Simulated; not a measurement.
**GeN2 (triplet): correlated methods under varied settings at a displaced geometry (v2)**

What do other methods and options give for GeN2 (triplet) at this geometry, and how long do they take?

Program: an electronic-structure code, Gaussian basis. Level of theory: the settings change from run to run. These are calculated values, not measurements.

37 further runs of the same task are left out: 13 for a known fault of the program, 10 that didn't finish, 14 set aside as unsound or not needed.

## 1. What is computed

The geometry is a PBE0/def2-TZVP stationary point (not a proven minimum) with its atoms shifted at random (size 0.100 Å). No spin-orbit coupling is included. The filled d shell of Ge may be among the frozen orbitals whatever the setting's name suggests; the logs give the count.

3 atoms, charge 0, spin multiplicity 3.

Atoms are counted from 1 here; the program's logs count them from 0.

Bond lengths: Ge1–N2 1.957 Å, N2–N3 1.127 Å. Angles: Ge1–N2–N3 171.1°.

Coordinates:

```xyz
3
charge 0, multiplicity 3
Ge    0.0844    0.0052    1.6744
N    -0.0805    0.0136   -0.2753
N    -0.0039   -0.0188   -1.3991
```

## 2. HF/STO-3G

in.yaml reads:

```yaml
crystal:
  periodic: [false, false, false]
  atoms:
    - {symbol: Ge, position_ang: [0.084376, 0.005225, 1.674398]}
    - {symbol: N, position_ang: [-0.080498, 0.013599, -0.275309]}
    - {symbol: N, position_ang: [-0.003878, -0.018825, -1.399089]}
basis:
  gaussian: {orbitals: STO-3G, fitting: {mean_field: def2-universal-jkfit}}
magnetization: {spin_polarized: true, initial_magnetization: 2}
hamiltonian: {xc: hf}
output: {orbitals: {seedname: orbitals}}
```

On the command line:

```console
dft run in.yaml --threads 1 --pin off --events-out ev --progress --plain --max-ram 2393MiB
```

Standard output:

```text
Functional definition: HF
  name "HF"
  cite "Fock, Z. Phys. 61, 126 (1930) doi:10.1007/BF01340294"
  parent pbe
  exchange = exact_x
  correlation = 0
420 factors; integrals over basis functions are off by at most 1.6e-2 eV
mean field evaluation 1: about -58751.3263 eV, gradient 1.2e1 eV
mean field evaluation 2: about -58752.4018 eV, gradient 1.1e1 eV
mean field evaluation 4: about -58753.3816 eV, gradient 1.8e0 eV
mean field evaluation 8: about -58753.5740 eV, gradient 1.2e-1 eV
mean field evaluation 16: about -58749.9320 eV, gradient 1.6e1 eV
mean field evaluation 32: about -58751.3211 eV, gradient 1.2e1 eV
mean field -58753.57466420 eV, -2159.1540443061 hartree, gradient 7.3e-6 eV, S^2 2.238003; 1 other end points of the search recorded, 0 dependent functions left out
reference -58753.57466420 eV, -2159.1540443061 hartree; 24, 22 occupied and 4, 6 virtual orbitals, 420 factors
Total energy: -58753.57466420 eV, -2159.1540443061 hartree
```

Wall time 0.57 s (1 thread of Arm Neoverse V1, shared host).

From the report: ⟨S²⟩ of the determinant 2.238 (pure triplet: 2.00).

## 3. MP2 on ROHF/cc-pVDZ

in.yaml reads:

```yaml
crystal:
  periodic: [false, false, false]
  atoms:
    - {symbol: Ge, position_ang: [0.084376, 0.005225, 1.674398]}
    - {symbol: N, position_ang: [-0.080498, 0.013599, -0.275309]}
    - {symbol: N, position_ang: [-0.003878, -0.018825, -1.399089]}
basis:
  gaussian: {orbitals: cc-pVDZ}
magnetization: {spin_polarized: false, initial_magnetization: 2}
correlation: {method: mp2, electrons: outside_noble_gas}
```

The command is unchanged.

Standard output, cut to the lines that bear on the results:

```text
Functional definition: HF
  name "HF"
  cite "Fock, Z. Phys. 61, 126 (1930) doi:10.1007/BF01340294"
  parent pbe
[...]
605 factors; integrals over basis functions are off by at most 5.4e-4 eV
[...]
mean field -59435.41028122 eV, -2184.2110410667 hartree, gradient 2.5e-6 eV, S^2 2.000000; 2 other end points of the search recorded, 0 dependent functions left out
[...]
16 core orbitals not correlated: weight in the atoms' cores, before any rotation towards them, 0.996 or more for the frozen orbitals, at most 0.003 for the correlated occupied ones
reference -59435.41028122 eV, -2184.2110410667 hartree; 8, 6 occupied and 31, 33 virtual orbitals, 605 factors
second order -10.28446998 eV of doubles, -0.07135590 eV of singles
Total energy: -59445.76610711 eV, -2184.5916106486 hartree
```

Wall time 2.1 s (1 thread of Arm Neoverse V1, shared host).

## 4. MRCISD+Q(10,8)/STO-3G

in.yaml, as its differences from that of step 3:

```diff
@@ -7,4 +7,5 @@
 basis:
-  gaussian: {orbitals: cc-pVDZ}
+  gaussian: {orbitals: STO-3G}
 magnetization: {spin_polarized: false, initial_magnetization: 2}
-correlation: {method: mp2, electrons: outside_noble_gas}
+correlation: {method: fic_mrcisd_q, electrons: outside_noble_gas, active_space: {window: {electrons: 10, orbitals: 8}}}
+accuracy: high
```

Launched as before.

Standard output, cut to the lines that bear on the results:

```text
Functional definition: HF
  name "HF"
  cite "Fock, Z. Phys. 61, 126 (1930) doi:10.1007/BF01340294"
  parent pbe
[...]
396 factors; integrals over basis functions are off by at most 4.7e-9 eV
[...]
mean field -58753.20568787 eV, -2159.1404846760 hartree, gradient 2.9e-8 eV, S^2 2.000000; 2 other end points of the search recorded, 0 dependent functions left out
reference -58753.20568787 eV, -2159.1404846760 hartree; 24, 22 occupied and 4, 6 virtual orbitals, 396 factors
state -58756.33558889 eV, -2159.2555064170 hartree
contracted CI cycle   1: correlation 0.00000000 eV, 0.0000000000 hartree, residual 1.05e1 eV
contracted CI cycle   2: correlation -1.82116562 eV, -0.0669266022 hartree, residual 1.86e0 eV
contracted CI cycle   3: correlation -1.90350677 eV, -0.0699525834 hartree, residual 5.41e-1 eV
contracted CI cycle   4: correlation -1.91017673 eV, -0.0701977000 hartree, residual 1.37e-1 eV
contracted CI cycle   5: correlation -1.91059260 eV, -0.0702129829 hartree, residual 4.05e-2 eV
contracted CI cycle   6: correlation -1.91062677 eV, -0.0702142387 hartree, residual 1.24e-2 eV
contracted CI cycle   7: correlation -1.91062993 eV, -0.0702143550 hartree, residual 3.76e-3 eV
contracted CI cycle   8: correlation -1.91063022 eV, -0.0702143654 hartree, residual 1.12e-3 eV
contracted CI cycle   9: correlation -1.91063024 eV, -0.0702143663 hartree, residual 3.85e-4 eV
contracted CI cycle  10: correlation -1.91063024 eV, -0.0702143664 hartree, residual 1.17e-4 eV
contracted CI cycle  11: correlation -1.91063024 eV, -0.0702143664 hartree, residual 3.21e-5 eV
contracted CI cycle  12: correlation -1.91063024 eV, -0.0702143664 hartree, residual 8.44e-6 eV
contracted CI cycle  13: correlation -1.91063024 eV, -0.0702143664 hartree, residual 2.17e-6 eV
state -58756.33558889 eV, -2159.2555064170 hartree; corrected -58758.33124830 eV, -2159.3288455476 hartree
Total energy: -58758.33124830 eV, -2159.3288455476 hartree
```

It took 4.7 s on 1 thread of Arm Neoverse V1, shared host.

From the report: 1,550 determinants; active occupations 1.99, 1.99, 1.93, 1.93, 1.00, 1.00, 0.08, 0.08.

## 5. MP2 on UHF/cc-pVDZ

in.yaml reads:

```yaml
crystal:
  periodic: [false, false, false]
  atoms:
    - {symbol: Ge, position_ang: [0.084376, 0.005225, 1.674398]}
    - {symbol: N, position_ang: [-0.080498, 0.013599, -0.275309]}
    - {symbol: N, position_ang: [-0.003878, -0.018825, -1.399089]}
basis:
  gaussian: {orbitals: cc-pVDZ}
magnetization: {spin_polarized: true, initial_magnetization: 2}
correlation: {method: mp2, electrons: valence}
output: {forces: true}
```

Launched as before.

Standard output, cut to the lines that bear on the results:

```text
Functional definition: HF
  name "HF"
  cite "Fock, Z. Phys. 61, 126 (1930) doi:10.1007/BF01340294"
  parent pbe
[...]
605 factors; integrals over basis functions are off by at most 5.4e-4 eV
[...]
mean field -59435.77154203 eV, -2184.2243171566 hartree, gradient 2.2e-6 eV, S^2 2.229805; 2 other end points of the search recorded, 0 dependent functions left out
11 core orbitals not correlated: weight in the atoms' cores, before any rotation towards them, 1.000 or more for the frozen orbitals, at most 0.000 for the correlated occupied ones
reference -59435.77154203 eV, -2184.2243171566 hartree; 13, 11 occupied and 31, 33 virtual orbitals, 605 factors
second order -9.85506881 eV of doubles, -0.00000000 eV of singles
[...]
Total energy: -59445.62661084 eV, -2184.5864842553 hartree
Atom 0 at     0.084376     0.005225     1.674398 Å, force     0.028502     0.018169     1.732624 eV/Å
Atom 1 at    -0.080498     0.013599    -0.275309 Å, force     0.657958    -0.266453    -8.797831 eV/Å
Atom 2 at    -0.003878    -0.018825    -1.399089 Å, force    -0.686459     0.248283     7.065207 eV/Å
Dipole moment:    -0.010159    -0.000057    -0.160867 e Å
```

It took 2.8 s on 1 thread of Arm Neoverse V1, shared host.

From the report: ⟨S²⟩ of the determinant 2.230 (pure triplet: 2.00).

## 6. CCSD on UHF/cc-pVDZ

in.yaml, as its differences from that of step 5:

```diff
@@ -7,5 +7,6 @@
 basis:
-  gaussian: {orbitals: cc-pVDZ}
+  gaussian: {orbitals: cc-pVDZ, point_charges: [{charge: 0.50, position_ang: [4.781, -0.179, 0.890]}]}
 magnetization: {spin_polarized: true, initial_magnetization: 2}
-correlation: {method: mp2, electrons: valence}
-output: {forces: true}
+correlation: {method: ccsd, electrons: valence}
+accuracy: high
+scf: {lower_state_search: off}
```

Same command.

Standard output, cut to the lines that bear on the results:

```text
Functional definition: HF
  name "HF"
  cite "Fock, Z. Phys. 61, 126 (1930) doi:10.1007/BF01340294"
  parent pbe
[...]
1082 factors; integrals over basis functions are off by at most 4.4e-9 eV
[...]
mean field -59435.80482314 eV, -2184.2255402150 hartree, gradient 3.9e-8 eV, S^2 2.229538; 0 other end points of the search recorded, 0 dependent functions left out
11 core orbitals not correlated: weight in the atoms' cores, before any rotation towards them, 1.000 or more for the frozen orbitals, at most 0.000 for the correlated occupied ones
reference -59435.80482314 eV, -2184.2255402150 hartree; 13, 11 occupied and 31, 33 virtual orbitals, 1082 factors
second order -9.84963513 eV of doubles, -0.00000000 eV of singles
cycle   1  -9.92252350 eV  change   -7.3e-2 eV  update   1.2e-1
[...]
cycle  26  -10.75182812 eV  change   7.3e-10 eV  update   1.8e-9
Total energy: -59446.55665126 eV, -2184.6206626104 hartree
Checks for a lower state left out: stability, starts, cluster_reference, orbital_swaps, neighbouring_geometries, increment
```

Wall time 9 s (1 thread of Arm Neoverse V1, shared host).

From the report: ⟨S²⟩ of the determinant 2.230 (pure triplet: 2.00); correlation -10.7518 eV; T1 0.034; largest double amplitude 0.09.

## 7. CCSD(T)/cc-pVDZ

in.yaml reads:

```yaml
crystal:
  periodic: [false, false, false]
  atoms:
    - {symbol: Ge, position_ang: [0.084376, 0.005225, 1.674398]}
    - {symbol: N, position_ang: [-0.080498, 0.013599, -0.275309]}
    - {symbol: N, position_ang: [-0.003878, -0.018825, -1.399089]}
basis:
  gaussian: {orbitals: cc-pVDZ}
magnetization: {spin_polarized: true, initial_magnetization: 2}
hamiltonian: {xc: {name: PBE0}}
correlation: {method: ccsd_t, electrons: outside_noble_gas}
```

Same command.

Standard output, cut to the lines that bear on the results:

```text
Functional definition: PBE0
  name "PBE0"
  cite "Adamo & Barone, J. Chem. Phys. 110, 6158 (1999) doi:10.1063/1.478522"
  cite "Perdew, Burke & Ernzerhof, Phys. Rev. Lett. 77, 3865 (1996) doi:10.1103/PhysRevLett.77.3865"
  parent pbe
[...]
605 factors; integrals over basis functions are off by at most 5.4e-4 eV
[...]
mean field -59485.60754267 eV, -2186.0557564002 hartree, gradient 2.4e-6 eV, S^2 2.016542; 2 other end points of the search recorded, 0 dependent functions left out
16 core orbitals not correlated: weight in the atoms' cores, before any rotation towards them, 0.998 or more for the frozen orbitals, at most 0.001 for the correlated occupied ones
reference -59435.01320887 eV, -2184.1964489270 hartree; 8, 6 occupied and 31, 33 virtual orbitals, 605 factors
second order -10.69537516 eV of doubles, -0.34980572 eV of singles
cycle   1  -10.25654472 eV  change    7.7e-1 eV  update   1.1e-1
[...]
cycle  12  -10.86584971 eV  change    1.2e-5 eV  update   9.8e-6
perturbative correction -0.49156443 eV, -0.0180646596 hartree
Total energy: -59446.37062301 eV, -2184.6138261982 hartree
```

Wall time 6 s (1 thread of Arm Neoverse V1, shared host).

From the report: ⟨S²⟩ of the determinant 2.017 (pure triplet: 2.00); correlation -11.3574 eV; T1 0.025; largest double amplitude 0.09. The orbitals are Kohn-Sham ones, so correlation energy and T1 don't compare with those on Hartree-Fock orbitals.

## 8. NEVPT2(4,4)/cc-pVDZ

in.yaml reads:

```yaml
crystal:
  periodic: [false, false, false]
  atoms:
    - {symbol: Ge, position_ang: [0.084376, 0.005225, 1.674398]}
    - {symbol: N, position_ang: [-0.080498, 0.013599, -0.275309]}
    - {symbol: N, position_ang: [-0.003878, -0.018825, -1.399089]}
basis:
  gaussian: {orbitals: cc-pVDZ, fitting: {mean_field: def2-universal-jkfit}}
magnetization: {spin_polarized: false, initial_magnetization: 2}
correlation: {method: sc_nevpt2, electrons: outside_noble_gas, active_space: {window: {electrons: 4, orbitals: 4}, states: [{multiplicity: 3, weights: [1, 0.5, 1, 1]}]}}
output: {forces: true}
```

The command is unchanged.

Standard output, cut to the lines that bear on the results:

```text
Functional definition: HF
  name "HF"
  cite "Fock, Z. Phys. 61, 126 (1930) doi:10.1007/BF01340294"
  parent pbe
[...]
420 factors; integrals over basis functions are off by at most 1.7e-2 eV
[...]
mean field -59435.40658347 eV, -2184.2109051769 hartree, gradient 1.7e-6 eV, S^2 2.000000; 2 other end points of the search recorded, 0 dependent functions left out
reference -59435.40658347 eV, -2184.2109051769 hartree; 24, 22 occupied and 31, 33 virtual orbitals, 420 factors
state -59435.11683366 eV, -2184.2002570677 hartree
state -59432.97963453 eV, -2184.1217164485 hartree
state -59432.05746042 eV, -2184.0878271750 hartree
state -59430.76828903 eV, -2184.0404510003 hartree
state -59435.11683366 eV, -2184.2002570677 hartree; corrected -59445.58694650 eV, -2184.5850266177 hartree
state -59432.97963453 eV, -2184.1217164485 hartree; corrected -59442.71892955 eV, -2184.4796289390 hartree
state -59432.05746042 eV, -2184.0878271750 hartree; corrected -59442.53589858 eV, -2184.4729026750 hartree
state -59430.76828903 eV, -2184.0404510003 hartree; corrected -59440.81231342 eV, -2184.4095620886 hartree
[...]
Total energy: -59442.94132094 eV, -2184.4878016716 hartree
Atom 0 at     0.084376     0.005225     1.674398 Å, force     0.261305    -0.055934     0.054989 eV/Å
Atom 1 at    -0.080498     0.013599    -0.275309 Å, force    -1.104043     0.320761     5.774432 eV/Å
Atom 2 at    -0.003878    -0.018825    -1.399089 Å, force     0.842738    -0.264827    -5.829421 eV/Å
Dipole moment:     0.009989     0.001597     0.267804 e Å
```

Wall time 3.1 s (1 thread of Arm Neoverse V1, shared host).

From the report: 18 determinants; active occupations (of the averaged states) 1.70, 0.94, 0.86, 0.50.

## 9. HF/cc-pVDZ

in.yaml reads:

```yaml
crystal:
  periodic: [false, false, false]
  atoms:
    - {symbol: Ge, position_ang: [0.084376, 0.005225, 1.674398]}
    - {symbol: N, position_ang: [-0.080498, 0.013599, -0.275309]}
    - {symbol: N, position_ang: [-0.003878, -0.018825, -1.399089]}
basis:
  gaussian: {orbitals: cc-pVDZ}
magnetization: {spin_polarized: false, initial_magnetization: 2}
hamiltonian: {xc: hf}
output: {forces: true, orbitals: {seedname: orbitals}}
```

Same command.

Standard output, cut to the lines that bear on the results:

```text
Functional definition: HF
  name "HF"
  cite "Fock, Z. Phys. 61, 126 (1930) doi:10.1007/BF01340294"
  parent pbe
[...]
605 factors; integrals over basis functions are off by at most 5.4e-4 eV
[...]
mean field -59435.41028122 eV, -2184.2110410667 hartree, gradient 2.5e-5 eV, S^2 2.000000; 1 other end points of the search recorded, 0 dependent functions left out
[...]
reference -59435.41028122 eV, -2184.2110410667 hartree; 24, 22 occupied and 31, 33 virtual orbitals, 605 factors
Total energy: -59435.41028122 eV, -2184.2110410667 hartree
Atom 0 at     0.084376     0.005225     1.674398 Å, force     0.092443     0.011160     2.221146 eV/Å
Atom 1 at    -0.080498     0.013599    -0.275309 Å, force     0.534275    -0.242256    -8.985930 eV/Å
Atom 2 at    -0.003878    -0.018825    -1.399089 Å, force    -0.626717     0.231095     6.764784 eV/Å
Dipole moment:    -0.020053     0.000044    -0.306437 e Å
```

Wall time 1.4 s (1 thread of Arm Neoverse V1, shared host).

## 10. CASSCF(4,3)/cc-pVDZ

in.yaml, as its differences from that of step 9:

```diff
@@ -9,3 +9,2 @@
 magnetization: {spin_polarized: false, initial_magnetization: 2}
-hamiltonian: {xc: hf}
-output: {forces: true, orbitals: {seedname: orbitals}}
+correlation: {active_space: {window: {electrons: 4, orbitals: 3}}}
```

Same command.

Standard output:

```text
Functional definition: HF
  name "HF"
  cite "Fock, Z. Phys. 61, 126 (1930) doi:10.1007/BF01340294"
  parent pbe
  exchange = exact_x
  correlation = 0
605 factors; integrals over basis functions are off by at most 5.4e-4 eV
mean field evaluation 1: about -59433.4245 eV, gradient 1.5e1 eV
mean field evaluation 2: about -59433.5102 eV, gradient 1.5e1 eV
mean field evaluation 4: about -59435.2073 eV, gradient 4.7e0 eV
mean field evaluation 8: about -59435.4093 eV, gradient 3.8e-1 eV
mean field evaluation 16: about -59425.7129 eV, gradient 2.3e1 eV
mean field evaluation 32: about -59435.4095 eV, gradient 2.3e-1 eV
mean field -59435.41028122 eV, -2184.2110410667 hartree, gradient 2.5e-6 eV, S^2 2.000000; 2 other end points of the search recorded, 0 dependent functions left out
reference -59435.41028122 eV, -2184.2110410667 hartree; 24, 22 occupied and 31, 33 virtual orbitals, 605 factors
state -59435.41028122 eV, -2184.2110410667 hartree
Total energy: -59435.41028122 eV, -2184.2110410667 hartree
```

It took 5.5 s on 1 thread of Arm Neoverse V1, shared host.

From the report: 9 determinants; active occupations 2.00, 1.00, 1.00. With so small a space the active step adds no correlation: the energy is the mean field's.

## 11. All runs side by side

| level | correlated | functions | energy (eV) | time |
| --- | --- | --- | --- | --- |
| HF/STO-3G |  | 28 | -58753.5747 | 0.57 s |
| MP2 on ROHF/cc-pVDZ | outside noble gas | 55 | -59445.7661 | 2.1 s |
| MRCISD+Q(10,8)/STO-3G | outside noble gas | 28 | -58758.3312 | 4.7 s |
| MP2 on UHF/cc-pVDZ | valence | 55 | -59445.6266 | 2.8 s |
| CCSD on UHF/cc-pVDZ (beside a point charge) | valence | 55 | -59446.5567 | 9 s |
| CCSD(T)/cc-pVDZ (on PBE0 orbitals) | outside noble gas | 55 | -59446.3706 | 6 s |
| NEVPT2(4,4)/cc-pVDZ (mean of several states) | outside noble gas | 55 | -59442.9413 | 3.1 s |
| HF/cc-pVDZ |  | 55 | -59435.4103 | 1.4 s |
| CASSCF(4,3)/cc-pVDZ |  | 55 | -59435.4103 | 5.5 s |

## 12. Results

| quantity | value |
| --- | --- |
| runs | 9 |
| quickest | HF/STO-3G, 0.57 s |
| slowest | CCSD on UHF/cc-pVDZ (beside a point charge), 9 s |

**Reading.** Total energies in different bases, with other cores or another treatment of relativity can't be set against each other. CCSD on UHF/cc-pVDZ (beside a point charge) took 16 times as long as HF/STO-3G; the jobs differ in more than the method.
